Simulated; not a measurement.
# LiH2: a trial structure relaxed, part 3 of 3

Aim: relax a trial structure of LiH2 and see where it ends.

DFT PBE, scalar-relativistic, plane waves, PAW.

**4. Relaxing again on a mesh for the new cell**

The input, input.yaml:

```yaml
crystal:
  lattice:
    - [2.916032514, -3.1e-09, 0.0]
    - [-1.4580162543, 2.525358237, 0.0]
    - [0.0, 0.0, 2.4690082386]
  atoms:
    - { symbol: Li, position: [0.0, 0.0, 0.0] }
    - { symbol: H, position: [0.6666666667, 0.3333333333, 0.4999853021] }
    - { symbol: H, position: [0.3333333333, 0.6666666667, 0.5000146979] }
basis:
  ecutwfc: 420
kpoints:
  mp_grid: { grid: [18, 18, 18] }
hamiltonian:
  xc: pbe
scf:
  occupations: { method: gaussian, width: 0.1 }
output:
  forces: true
  stress: true
  eigenvalues: true
relax:
  adjacent_minimum: "off"
  f_tol: 0.01
  max_steps: 80
  cell: { stress_tol: 0.05 }
```

On the command line:

```bash
dft run input.yaml --threads 1 --pin off --max-ram 2048MiB --backend cpu --events-out ev --progress --plain --runs-dir out
```

Output (excerpt; [...] marks lines left out):

```text
Warning: at least one further symmetry operation maps every atom of the structure, as the run holds it, onto an atom to within 2.94e-5 (fractional), and is not used: no operation is sought that the atoms, as the run holds them, miss by more than 2.00e-5, twice crystal.symmetry.tolerance [...]
Warning: RAYON_NUM_THREADS=1 ignored (pool sized by the plan → 1); use --threads N
[...]
Pseudopotentials: kind: paw
Pseudopotential: Li, paw, valence charge 3, recommended cutoff 420 eV (normal), Li.paw
Pseudopotential: H, paw, valence charge 1, recommended cutoff 420 eV (normal), H.paw
[...]
  F+E_penalty+E_count = -235.81847758 eV   max|allowed force component| = 1.114e-4 eV/Å   (the final SCF, on the basis selected at the relaxed cell)
  cell:  # Å, volume = 18.1797 Å³
    - [2.9169381209365843, -3.109811192907727e-9, -4.022358197767057e-33]
    - [-1.4584690577751167, 2.5261425155532327, 3.0130604437791023e-33]
    - [-3.405735525250354e-33, 9.795257041649246e-34, 2.46718748953748]
  atoms:
    - { symbol: Li, position: [6.622913169385188e-35, -1.0168484426733243e-34, 1.829685693792782e-21] }
    - { symbol: H, position: [0.6666666666666669, 0.33333333333333337, 0.49998952526987567] }
    - { symbol: H, position: [0.33333333333333337, 0.6666666666666667, 0.5000104747301244] }
```

Wall time 18 s (1 thread of Arm Neoverse V2, shared host); peak memory 0.38 GiB.

The steps of the relaxation:

```csv
step,E - E(step 1) (eV/cell),largest force component (eV/Å),pressure (GPa),volume (Å³)
1,0.0000,0.0002,-0.01,18.18
2,0.0000,0.0003,-0.03,18.19
3,0.0000,0.0001,-0.01,18.18
4,0.0000,0.0001,-0.01,18.18
```

Step 1 is the start. Step 4 repeats the geometry before it on a plane-wave basis chosen anew for that cell, so its energy need not be comparable with the rows above.

|  | before | after | change |
| --- | --- | --- | --- |
| a (Å) | 2.916 | 2.917 | 0.0 % |
| b (Å) | 2.916 | 2.917 | 0.0 % |
| c (Å) | 2.469 | 2.467 | -0.1 % |
| volume (Å³/atom) | 6.06 | 6.06 | 0.0 % |
| shortest distance (Å) | 1.684 | 1.684 | 0.0 % |
| space group (0.01 Å) | P6/mmm | P6/mmm | same |

**5. Summary of results**

This closing draws on all 3 parts. Changes of volume or cell count from the first structure of part 1.

| quantity | value |
| --- | --- |
| symmetry at the end (tolerance 0.05 Å) | space group P6/mmm (No. 191) |
| conventional cell | a = 2.917 Å, b = 2.917 Å, c = 2.467 Å, α = 90.00°, β = 90.00°, γ = 120.00° |
| volume | 6.06 Å³/atom |
| energy over the elements (uncorrected; H, N, O, F and Cl as molecules) | +0.20 eV/atom |
| gap on the mesh | none (metal) |

**Reading.** The symmetry goes from space group P-3m1 (No. 164) to space group P6/mmm (No. 191), and the volume per atom shrinks by 39.9 % from the first guess. The formation energy is positive, so the separate elements lie lower. No finished test with a distortion of lower symmetry is shown, so the end may be a saddle point.
